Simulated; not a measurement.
# Mn3N4: a trial structure relaxed, part 3 of 3

Where does Mn3N4 go from the start given, structure listed in a database for this formula (P6_3/m, No. 176)?

DFT PBE, scalar-relativistic, plane waves, PAW.

### Step 4. Full relaxation

input.yaml

```yaml
crystal:
  lattice:
    - [7.8116783909, 0.0, 0.0]
    - [-3.9058391954, 6.7651119327, 0.0]
    - [0.0, 0.0, 2.611959191]
  atoms:
    - { symbol: Mn, position: [0.7311707989, 0.1781502396, 0.25] }
    - { symbol: Mn, position: [0.4469794407, 0.2688292011, 0.25] }
    - { symbol: Mn, position: [0.8218497604, 0.5530205593, 0.25] }
    - { symbol: Mn, position: [0.2688292011, 0.8218497604, 0.75] }
    - { symbol: Mn, position: [0.5530205593, 0.7311707989, 0.75] }
    - { symbol: Mn, position: [0.1781502396, 0.4469794407, 0.75] }
    - { symbol: "N", position: [0.9914558735, 0.3173450785, 0.25] }
    - { symbol: "N", position: [0.325889205, 0.0085441265, 0.25] }
    - { symbol: "N", position: [0.6826549215, 0.674110795, 0.25] }
    - { symbol: "N", position: [0.0085441265, 0.6826549215, 0.75] }
    - { symbol: "N", position: [0.674110795, 0.9914558735, 0.75] }
    - { symbol: "N", position: [0.3173450785, 0.325889205, 0.75] }
    - { symbol: "N", position: [0.3333333333, 0.6666666667, 0.25] }
    - { symbol: "N", position: [0.6666666667, 0.3333333333, 0.75] }
basis:
  ecutwfc: 420
kpoints:
  mp_grid: { grid: [6, 6, 14] }
hamiltonian:
  xc: pbe
scf:
  occupations: { method: gaussian, width: 0.1 }
output:
  forces: true
  stress: true
  eigenvalues: true
relax:
  adjacent_minimum: "off"
  f_tol: 0.01
  max_steps: 80
  cell: { stress_tol: 0.05 }
```

Started as:

```
$ dft run input.yaml --threads 1 --pin off --max-ram 2560MiB --backend cpu --events-out ev --progress --plain --runs-dir out
```

Standard output:

```text
Warning: RAYON_NUM_THREADS=1 ignored (pool sized by the plan → 1); use --threads N
Engine: dft, aarch64-unknown-linux-gnu
Pseudopotentials: kind: paw
Pseudopotential: Mn, paw, valence charge 15, recommended cutoff 420 eV (normal), Mn.paw
Pseudopotential: N, paw, valence charge 5, recommended cutoff 420 eV (normal), N.paw
Functional definition: PBE
  parameter kappa = 0.804
  parameter beta = 0.06672455060314922
  exchange = pbe_x(kappa = kappa, mu = beta*pi^2/3)
  correlation = pbe_c(beta = beta)
Crystal: 14 atoms, lattice volume = 138.034 Å³
Basis set: ecut = 420 eV, 2727 PW (Γ), exchange–correlation on 108×108×36 points (8 copies of the dense FFT grid, shifted against one another)
Bands: 79, of which v1, the nominal top of the filled ones, is band 65 counted from 1 (64 counted from 0)
Symmetry: 12 space group operations
Space group: P63/m (ITA 176), of the structure as read, at distance tolerance 5.2e-5 Å
k-points: 64 of 504
Non-local potential: Mn, projectors of the file, l = 0: 3, l = 1: 2, l = 2: 3, l = 3: 1
Non-local potential: N, projectors of the file, l = 0: 2, l = 1: 2, l = 2: 1
PAW form: soft (Blöchl's): semilocal exchange-correlation on the pseudo side does not see the compensation charge
PAW one-centre angular grid: Mn, 590 points (default); XC on 64 Gauss nodes
PAW one-centre angular grid: N, 110 points (default); XC on 64 Gauss nodes
Initial density: superposition of atomic densities (neutral atoms: chi_scale 0, normalization atom), corrected by the library's trained network
Initial wavefunctions: pseudopotential atomic-orbital guess
Functional: x = pbe(κ = 0.804, μ = 0.2195149727645171), c = pbe(β = 0.06672455060314922)
SCF iter   1: F=—  HF=-26465.832599 eV  |F-HF|=—  |Δ(HF+E_count)|=         —  Δρ=1.55e-2  dr2=1.47e-1  ethr=1.77e-3  ⟨swp⟩=6.0  Hψ=17936  notcnv=0
preconditioner: auto → LDOS  [metal: Δε(μ)=0.010 eV  Ē_g=7.277 eV  σ=0.100 eV  W_gap=0.06  n_scr=44 (ndim 8)  ℏωp=28.6 eV  f_vac=0.101  D(μ)=8.15/eV (n_scr^D=80)  β→1.0]
SCF iter   2: F=—  HF=-26465.851990 eV  |F-HF|=—  |Δ(HF+E_count)|=   1.94e-2  Δρ=1.15e-2  dr2=1.59e-1  ethr=1.13e-4  ⟨swp⟩=2.3  Hψ=9450  notcnv=0  defer=292
SCF iter   3: F=—  HF=-26465.831165 eV  |F-HF|=—  |Δ(HF+E_count)|=   2.08e-2  Δρ=3.50e-3  dr2=1.51e-2  ethr=1.13e-4  ⟨swp⟩=2.0  Hψ=7617  notcnv=0  defer=292
SCF iter   4: F=—  HF=-26465.829624 eV  |F-HF|=—  |Δ(HF+E_count)|=   1.54e-3  Δρ=4.64e-4  dr2=2.09e-4  ethr=1.16e-5  ⟨swp⟩=2.0  Hψ=6601  notcnv=0  defer=292
SCF iter   5: F=—  HF=-26465.829535 eV  |F-HF|=—  |Δ(HF+E_count)|=   8.97e-5  Δρ=8.96e-5  dr2=7.15e-6  ethr=1.61e-7  ⟨swp⟩=2.2  Hψ=7937  notcnv=0  defer=292
SCF iter   6: F=—  HF=-26465.829508 eV  |F-HF|=—  |Δ(HF+E_count)|=   2.65e-5  Δρ=3.52e-5  dr2=2.09e-6  ethr=5.50e-9  ⟨swp⟩=2.0  Hψ=8374  notcnv=0  defer=144
SCF iter   7: F=—  HF=-26465.829508 eV  |F-HF|=—  |Δ(HF+E_count)|=   6.46e-8  Δρ=1.07e-5  dr2=1.32e-7  ethr=1.61e-9  ⟨swp⟩=2.0  Hψ=6481  notcnv=0  defer=143
SCF iter   8: F=-26465.829508 eV  HF=-26465.829508 eV  |F-HF|=9.57e-10  |Δ(HF+E_count)|=   1.11e-8  Δρ=1.98e-6  dr2=3.48e-9  ethr=7.69e-11  ⟨swp⟩=10.5  Hψ=21049  notcnv=0
SCF 1 converged in 8 iterations: F = -26465.829508 eV  dr2 = 3.48e-9
relax step   1: F+E_penalty+E_count = -26465.82950831 eV  Δ(F+E_penalty+E_count) = +0.000e0 eV  max|allowed force component| = 3.027e-2 eV/Å  Δτ_max = 0.0000 Å  P = +0.138 GPa  Ω = 138.034 Å³  (8 SCF iters, dr2 threshold 1.00e-7 eV, accepted)
Crystal: 14 atoms, lattice volume = 138.104 Å³
Initial density: handed on by an earlier stage of this run
Initial wavefunctions: those handed on with the density
iter 1 solved again at ethr=3.24e-7 eV; its pass at ethr=3.10e-3 eV (dr2=4.22e-4 eV) is discarded
SCF iter   1: F=—  HF=-26465.830254 eV  |F-HF|=—  |Δ(HF+E_count)|=         —  Δρ=8.31e-4  dr2=3.96e-4  ethr=3.24e-7  ⟨swp⟩=2.5  Hψ=22559  notcnv=0
preconditioner: auto → LDOS  [metal: Δε(μ)=0.016 eV  Ē_g=7.298 eV  σ=0.100 eV  W_gap=0.09  n_scr=44 (ndim 8)  ℏωp=28.6 eV  f_vac=0.101  D(μ)=8.23/eV (n_scr^D=80)  β→1.0]
SCF iter   2: F=—  HF=-26465.830266 eV  |F-HF|=—  |Δ(HF+E_count)|=   1.28e-5  Δρ=5.79e-4  dr2=3.07e-4  ethr=3.05e-7  ⟨swp⟩=3.0  Hψ=10932  notcnv=0
SCF iter   3: F=—  HF=-26465.830194 eV  |F-HF|=—  |Δ(HF+E_count)|=   7.27e-5  Δρ=1.07e-4  dr2=1.03e-5  ethr=2.36e-7  ⟨swp⟩=2.0  Hψ=7106  notcnv=0
SCF iter   4: F=—  HF=-26465.830174 eV  |F-HF|=—  |Δ(HF+E_count)|=   1.98e-5  Δρ=3.14e-5  dr2=1.03e-6  ethr=7.95e-9  ⟨swp⟩=2.0  Hψ=7395  notcnv=0
SCF iter   5: F=-26465.830174 eV  HF=-26465.830174 eV  |F-HF|=3.84e-8  |Δ(HF+E_count)|=   8.54e-8  Δρ=8.18e-6  dr2=5.05e-8  ethr=2.36e-10  ⟨swp⟩=6.1  Hψ=20488  notcnv=0
SCF 2 converged in 5 iterations: F = -26465.830174 eV  dr2 = 5.05e-8
relax step   2: F+E_penalty+E_count = -26465.83017373 eV  Δ(F+E_penalty+E_count) = -6.654e-4 eV  max|allowed force component| = 2.541e-2 eV/Å  Δτ_max = 0.0027 Å  P = +0.032 GPa  Ω = 138.104 Å³  energy of the carried Pulay correction = -2.391e-4 eV  (5 SCF iters, dr2 threshold 3.06e-7 eV, accepted)
Crystal: 14 atoms, lattice volume = 138.206 Å³
iter 1 solved again at ethr=1.55e-6 eV; its pass at ethr=3.10e-3 eV (dr2=2.02e-3 eV) is discarded
SCF iter   1: F=—  HF=-26465.830937 eV  |F-HF|=—  |Δ(HF+E_count)|=         —  Δρ=2.05e-3  dr2=1.95e-3  ethr=1.55e-6  ⟨swp⟩=2.0  Hψ=22982  notcnv=0
preconditioner: auto → LDOS  [metal: Δε(μ)=0.010 eV  Ē_g=7.299 eV  σ=0.100 eV  W_gap=0.06  n_scr=44 (ndim 8)  ℏωp=28.6 eV  f_vac=0.099  D(μ)=8.14/eV (n_scr^D=80)  β→1.0]
SCF iter   2: F=—  HF=-26465.831062 eV  |F-HF|=—  |Δ(HF+E_count)|=   1.25e-4  Δρ=9.29e-4  dr2=1.01e-3  ethr=1.50e-6  ⟨swp⟩=2.5  Hψ=10317  notcnv=0
SCF iter   3: F=—  HF=-26465.830761 eV  |F-HF|=—  |Δ(HF+E_count)|=   3.02e-4  Δρ=1.63e-4  dr2=2.72e-5  ethr=7.76e-7  ⟨swp⟩=2.0  Hψ=7187  notcnv=0
SCF iter   4: F=—  HF=-26465.830746 eV  |F-HF|=—  |Δ(HF+E_count)|=   1.42e-5  Δρ=4.42e-5  dr2=1.27e-6  ethr=2.10e-8  ⟨swp⟩=2.1  Hψ=8379  notcnv=0
SCF iter   5: F=—  HF=-26465.830746 eV  |F-HF|=—  |Δ(HF+E_count)|=   1.96e-7  Δρ=8.41e-6  dr2=5.08e-8  ethr=9.79e-10  ⟨swp⟩=2.5  Hψ=9864  notcnv=0
SCF iter   6: F=-26465.830746 eV  HF=-26465.830746 eV  |F-HF|=1.92e-8  |Δ(HF+E_count)|=   8.03e-9  Δρ=4.17e-6  dr2=2.23e-8  ethr=3.11e-11  ⟨swp⟩=6.1  Hψ=20961  notcnv=0
SCF 3 converged in 6 iterations: F = -26465.830746 eV  dr2 = 2.23e-8
relax step   3: F+E_penalty+E_count = -26465.83074622 eV  Δ(F+E_penalty+E_count) = -5.725e-4 eV  max|allowed force component| = 2.029e-2 eV/Å  Δτ_max = 0.0064 Å  P = -0.004 GPa  Ω = 138.206 Å³  energy of the carried Pulay correction = -5.847e-4 eV  (6 SCF iters, dr2 threshold 4.04e-8 eV, accepted)
[... 10 lines left out ...]
relax step   4: F+E_penalty+E_count = -26465.82678360 eV  Δ(F+E_penalty+E_count) = +3.963e-3 eV  max|allowed force component| = 2.187e-1 eV/Å  Δτ_max = 0.0149 Å  P = +1.060 GPa  Ω = 138.002 Å³  energy of the carried Pulay correction = +1.098e-4 eV  (6 SCF iters, dr2 threshold 4.16e-8 eV, rejected (line search))
[... 12 lines left out ...]
relax step   5: F+E_penalty+E_count = -26465.83106098 eV  Δ(F+E_penalty+E_count) = -3.148e-4 eV  max|allowed force component| = 8.969e-3 eV/Å  Δτ_max = 0.0075 Å  P = +0.009 GPa  Ω = 138.311 Å³  energy of the carried Pulay correction = -9.394e-4 eV  (8 SCF iters, accepted)
[... 10 lines left out ...]
relax step   6: F+E_penalty+E_count = -26465.83093396 eV  Δ(F+E_penalty+E_count) = +1.270e-4 eV  max|allowed force component| = 1.324e-3 eV/Å  Δτ_max = 0.0073 Å  P = -0.005 GPa  Ω = 138.423 Å³  energy of the carried Pulay correction = -1.320e-3 eV  (6 SCF iters, dr2 threshold 1.33e-8 eV, accepted)
Initial wavefunctions: pseudopotential atomic-orbital guess (no wavefunctions were taken with the density)
iter 1 solved again at ethr=3.68e-7 eV; its pass at ethr=3.10e-3 eV (dr2=4.78e-4 eV) is discarded
SCF iter   1: F=—  HF=-26465.832278 eV  |F-HF|=—  |Δ(HF+E_count)|=         —  Δρ=2.65e-5  dr2=1.12e-7  ethr=3.68e-7  ⟨swp⟩=3.9  Hψ=32764  notcnv=0
eigensolver tolerance schedule: the retry pair's looser diagonalisation over-reported the residual by 4271.73 of it (diagonalisation noise at 1.03 of the residual, at the tolerance the schedule requests for it); recorded, not acted on — ethr = c·dr2/N_el stays at c = 1.0e-1
preconditioner: auto → LDOS  [metal: Δε(μ)=0.006 eV  Ē_g=7.300 eV  σ=0.100 eV  W_gap=0.04  n_scr=44 (ndim 8)  ℏωp=28.6 eV  f_vac=0.099  D(μ)=8.08/eV (n_scr^D=80)  β→1.0]
SCF iter   2: F=—  HF=-26465.832286 eV  |F-HF|=—  |Δ(HF+E_count)|=   8.08e-6  Δρ=4.82e-6  dr2=1.51e-8  ethr=8.61e-11  ⟨swp⟩=3.8  Hψ=14223  notcnv=0
SCF iter   3: F=—  HF=-26465.832286 eV  |F-HF|=—  |Δ(HF+E_count)|=   1.49e-9  Δρ=1.95e-6  dr2=4.72e-9  ethr=1.16e-11  ⟨swp⟩=2.0  Hψ=7696  notcnv=0
SCF iter   4: F=—  HF=-26465.832286 eV  |F-HF|=—  |Δ(HF+E_count)|=  7.82e-10  Δρ=4.82e-7  dr2=3.40e-10  ethr=3.63e-12  ⟨swp⟩=2.0  Hψ=7058  notcnv=0
SCF iter   5: F=-26465.832286 eV  HF=-26465.832286 eV  |F-HF|=3.64e-12  |Δ(HF+E_count)|=  5.09e-11  Δρ=1.09e-7  dr2=1.36e-11  ethr=1.00e-12  ⟨swp⟩=7.1  Hψ=20335  notcnv=0
SCF 7 converged in 5 iterations: F = -26465.832286 eV  dr2 = 1.36e-11
relax step   7: F+E_penalty+E_count = -26465.83228622 eV  Δ(F+E_penalty+E_count) = -1.352e-3 eV  max|allowed force component| = 1.358e-3 eV/Å  Δτ_max = 0.0000 Å  P = +0.010 GPa  Ω = 138.423 Å³  stress off target by 1.71e-2 GPa  SCF on the basis re-selected at this cell (its energy is not comparable with the rows above)  (5 SCF iters)
basis re-selected at this cell: Δ(F+E_penalty+E_count) = -1.352e-3 eV, ΔP = +0.015 GPa vs the last step (what re-selecting the basis moved, of the pressure what is left beyond the Pulay correction that the steps carried, after the strain that the cell walked since its last selection, with what the two solves' SCF thresholds leave and, on support functions, any second-order correction that the steps lacked; it is no measure of the basis error at this ecutwfc). This SCF's stress stands 1.71e-2 GPa from its target on what of the cell is left free (relax.cell.stress_tol is 5.00e-2 GPa) and its largest allowed force component is 1.36e-3 eV/Å (relax.f_tol is 1.00e-2 eV/Å): within both
SCF converged after 5 iterations
Free energy (F): -26465.832286 eV
Harris-Foulkes:  -26465.832286 eV  (|F-HF|=3.64e-12)
Internal energy: -26465.791907 eV  (E = F + TS)
E sigma→0 (E₀):  -26465.812096 eV
Entropy (-TS):   -0.040380 eV (-2.884 meV/atom)
Fermi energy:    12.549580 eV
--- Per-component energies (eV) ---
  E_band       = -1560.301224
  E_kinetic    = 2880.328226
  E_local      = -17036.955295  (includes V_loc(G=0)·N_el)
  E_nonlocal   = 1778.774373
  E_hartree    = 7101.182863
  E_xc         = -1169.086250
  E_vxc        = -1493.132619  (∫ρ·V_xc dr)
  E_paw        = -8785.542006  (= ΣΔE_a)
  E_vpaw       = -1891.682147  (= ΣTr[D̂ρ^β])
  E_aug_tail   = 0.000695  (compensation charges beyond the density's cutoff)
  E_ewald      = -11234.494513
  E_smearing   = -0.040380  (= −TS)
  E_closure    = 0.000000  (closes the sum)
  Σ components = -26465.832286   (vs F -26465.832286, Δ=0.00e0)
--- Forces (eV/Å), atoms counted from 1 ---
  atom   1  Mn     0.00098107     0.00100152     0.00000000
  atom   2  Mn     0.00037681    -0.00135039     0.00000000
  atom   3  Mn    -0.00135788     0.00034887     0.00000000
  atom   4  Mn    -0.00098107    -0.00100152     0.00000000
  atom   5  Mn    -0.00037681     0.00135039     0.00000000
  atom   6  Mn     0.00135788    -0.00034887     0.00000000
  atom   7  N     -0.00024422    -0.00013800     0.00000000
  atom   8  N      0.00000260     0.00028050     0.00000000
  atom   9  N      0.00024162    -0.00014250     0.00000000
  atom  10  N      0.00024422     0.00013800     0.00000000
  atom  11  N     -0.00000260    -0.00028050     0.00000000
  atom  12  N     -0.00024162     0.00014250     0.00000000
  atom  13  N     -0.00000000    -0.00000000     0.00000000
  atom  14  N      0.00000000     0.00000000     0.00000000
  max |Σ_I F_I| component: 2.32e-18 eV/Å
--- Stress (GPa, compression-positive) ---
        0.017068      -0.000000      -0.000000
        0.000000       0.017068       0.000000
       -0.000000       0.000000      -0.004049
  P = ⅓ Tr σ = 0.0100 GPa (0.100 kbar)
--- Band table (eV; the first three rows and the last of 64) ---
  k-point 0: bands = ["-67.3176", "-67.3143", "-67.2986", "-67.2986", "-67.2974", "-67.2974", "-36.1729", "-36.1729", "-36.1594", "-36.1594", "-36.1543", "-36.1413", "-36.1187", "-36.0872", "-35.9969", "-35.9969", "-35.9928", "-35.9928", "-35.9596", "-35.9518", "-35.9405", "-35.9405", "-35.9374", "-35.9374", "-4.6650", "-3.8803", "-2.6424", "-2.6424", "-2.5459", "-2.5459", "-2.3151", "-1.7664", "5.4251", "5.4251", "5.6886", "5.6886", "6.3739", "6.5017", "7.0149", "7.5504", "7.5504", "7.6408", "7.6408", "7.8597", "7.8900", "9.0252", "9.0252", "9.1236", "9.1236", "9.1800", "9.1800", "9.3404", "9.3404", "10.0095", "10.3208", "10.9294", "10.9294", "10.9311", "11.0307", "11.6975", "11.8219", "11.8219", "11.9903", "12.0213", "12.0213", "12.2164", "12.2164", "12.4607", "13.2631", "13.2631", "13.7403", "13.7403", "13.9296", "14.2526", "14.3347", "15.1851", "15.1851", "15.4483", "15.4483"]
  k-point 1: bands = ["-67.3161", "-67.3128", "-67.2971", "-67.2971", "-67.2959", "-67.2959", "-36.1712", "-36.1712", "-36.1580", "-36.1580", "-36.1521", "-36.1391", "-36.1171", "-36.0861", "-35.9952", "-35.9952", "-35.9913", "-35.9913", "-35.9738", "-35.9663", "-35.9542", "-35.9542", "-35.9511", "-35.9511", "-4.5842", "-3.8229", "-2.5915", "-2.5915", "-2.5011", "-2.5011", "-2.3027", "-1.7483", "5.5042", "5.5042", "5.7442", "5.7442", "6.4067", "6.5046", "7.0463", "7.4791", "7.4791", "7.6119", "7.6119", "7.7636", "7.7759", "8.8093", "8.8093", "8.9288", "8.9288", "9.2409", "9.2409", "9.6154", "9.6154", "9.7565", "10.0697", "10.9508", "10.9508", "11.0785", "11.1878", "11.5124", "11.6622", "11.6622", "12.0120", "12.1303", "12.1303", "12.2413", "12.2413", "12.6203", "13.3455", "13.3455", "13.7811", "13.7811", "13.8097", "14.3294", "14.4131", "14.9401", "14.9401", "15.6082", "15.6082"]
  k-point 2: bands = ["-67.3117", "-67.3087", "-67.2928", "-67.2928", "-67.2918", "-67.2918", "-36.1665", "-36.1665", "-36.1541", "-36.1541", "-36.1458", "-36.1332", "-36.1124", "-36.0832", "-36.0135", "-36.0067", "-35.9955", "-35.9955", "-35.9937", "-35.9937", "-35.9875", "-35.9875", "-35.9831", "-35.9831", "-4.3488", "-3.6597", "-2.4467", "-2.4467", "-2.3731", "-2.3731", "-2.2675", "-1.6964", "5.7199", "5.7199", "5.8845", "5.8845", "6.4725", "6.4838", "7.1261", "7.2634", "7.2634", "7.4570", "7.5127", "7.5127", "7.5258", "8.6120", "8.6120", "8.7915", "8.7915", "9.1862", "9.1862", "9.2158", "9.5818", "9.7852", "9.7852", "11.0295", "11.0295", "11.1158", "11.3501", "11.4180", "11.5334", "11.5334", "11.9591", "11.9591", "12.2106", "12.5812", "12.5812", "12.9001", "13.4922", "13.4922", "13.5658", "13.8432", "13.8432", "14.4876", "14.5733", "14.6277", "14.6277", "15.4913", "15.4913"]
  k-point 63: bands = ["-67.2851", "-67.2851", "-67.2677", "-67.2677", "-67.2677", "-67.2677", "-36.2435", "-36.2435", "-36.2166", "-36.2166", "-36.2164", "-36.2164", "-36.1337", "-36.1337", "-36.1332", "-36.1332", "-36.1055", "-36.1055", "-36.0716", "-36.0716", "-35.9603", "-35.9603", "-35.9603", "-35.9603", "-2.6225", "-2.6225", "-1.6331", "-1.6331", "-1.5393", "-1.5393", "-1.5149", "-1.5149", "4.5991", "4.5991", "5.9367", "5.9367", "6.1536", "6.1536", "6.6875", "6.6875", "7.1379", "7.1379", "7.1889", "7.1889", "7.5964", "7.5964", "8.0542", "8.0542", "8.0703", "8.0703", "9.2058", "9.2058", "9.2541", "9.2541", "9.8588", "9.8588", "11.4573", "11.4573", "11.9274", "11.9274", "12.0463", "12.0463", "12.4216", "12.4216", "13.0123", "13.0123", "13.4567", "13.4567", "13.5361", "13.5361", "13.6223", "13.6223", "14.0254", "14.0254", "14.4036", "14.4036", "14.6078", "14.6078", "15.0436"]
--- Relaxed structure (6 steps of the walk, 5 accepted, 1 SCFs on fresh bases) ---
  F+E_penalty+E_count = -26465.83228622 eV   max|allowed force component| = 1.358e-3 eV/Å   (the final SCF, on the basis selected at the relaxed cell)
  cell:  # Å, volume = 138.4231 Å³
    - [7.830234240437306, -2.893618985396227e-11, 0.0]
    - [-3.915117120193594, 6.781181769815924, 0.0]
    - [0.0, 0.0, 2.6069237676551826]
  atoms:
    - { symbol: Mn, position: [0.7345024888230083, 0.18046316717541128, 0.24999999999999997] }
    - { symbol: Mn, position: [0.445960678352403, 0.2654975111769917, 0.24999999999999997] }
    - { symbol: Mn, position: [0.8195368328245887, 0.554039321647597, 0.24999999999999997] }
    - { symbol: Mn, position: [0.2654975111769916, 0.8195368328245886, 0.75] }
    - { symbol: Mn, position: [0.554039321647597, 0.7345024888230081, 0.75] }
    - { symbol: Mn, position: [0.18046316717541128, 0.445960678352403, 0.75] }
    - { symbol: N, position: [0.9939566804144057, 0.3170883319287089, 0.24999999999999997] }
    - { symbol: N, position: [0.3231316515143031, 0.006043319585594133, 0.24999999999999997] }
    - { symbol: N, position: [0.6829116680712908, 0.6768683484856969, 0.24999999999999997] }
    - { symbol: N, position: [0.006043319585593954, 0.6829116680712907, 0.75] }
    - { symbol: N, position: [0.6768683484856968, 0.9939566804144058, 0.75] }
    - { symbol: N, position: [0.31708833192870894, 0.3231316515143032, 0.75] }
    - { symbol: N, position: [0.33333333333333326, 0.6666666666666667, 0.24999999999999997] }
    - { symbol: N, position: [0.6666666666666667, 0.3333333333333333, 0.75] }
```

Wall time 6.8 min (1 thread of Arm Neoverse V2, shared host); peak memory 0.75 GiB.

The steps of the relaxation:

| step | energy from step 1 (eV/cell) | largest force component (eV/Å) | pressure (GPa) | volume (Å³) |
| --- | --- | --- | --- | --- |
| 1 | 0.0000 | 0.0303 | 0.14 | 138.03 |
| 2 | -0.0007 | 0.0254 | 0.03 | 138.10 |
| 3 | -0.0012 | 0.0203 | 0.00 | 138.21 |
| 4 | 0.0027 | 0.2187 | 1.06 | 138.00 |
| 5 | -0.0016 | 0.0090 | 0.01 | 138.31 |
| 6 | -0.0014 | 0.0013 | -0.01 | 138.42 |
| 7 | -0.0028 | 0.0014 | 0.01 | 138.42 |

Step 1 is the start. Step 7 repeats the geometry before it on a plane-wave basis chosen anew for that cell, so its energy need not be comparable with the rows above. Step 4 was tried and not accepted.

|  | before | after | change |
| --- | --- | --- | --- |
| a (Å) | 7.812 | 7.830 | +0.2 % |
| b (Å) | 7.812 | 7.830 | +0.2 % |
| c (Å) | 2.612 | 2.607 | -0.2 % |
| volume (Å³/atom) | 9.86 | 9.89 | +0.3 % |
| shortest distance (Å) | 1.762 | 1.760 | -0.1 % |
| space group (0.01 Å) | P6_3/m | P6_3/m | same |

Forces and stress were held to the start's 12 operations: a distortion of lower symmetry was not tested.

### Step 5. Results

The summary covers parts 1 to 3. Changes of volume or cell count from the first structure of part 1.

Formation energies count from the elements, computed with the same settings in runs not shown here.

| quantity | value |
| --- | --- |
| cell | a = 7.830 Å, b = 7.830 Å, c = 2.607 Å, α = 90.00°, β = 90.00°, γ = 120.00° |
| space group | P6_3/m (No. 176) |
| volume | 9.89 Å³/atom |
| gap on the mesh | none (metal) |
| formation energy from the elements | -0.039 eV/atom |

The space group stayed P6_3/m, and from the first guess the volume went from 9.93 to 9.89 Å³/atom. With -0.04 eV/atom it lies under the elements, which doesn't yet make it stable against other compounds of them. A spin-polarised run here lost its starting moments, which speaks against magnetism, though one start doesn't rule it out.
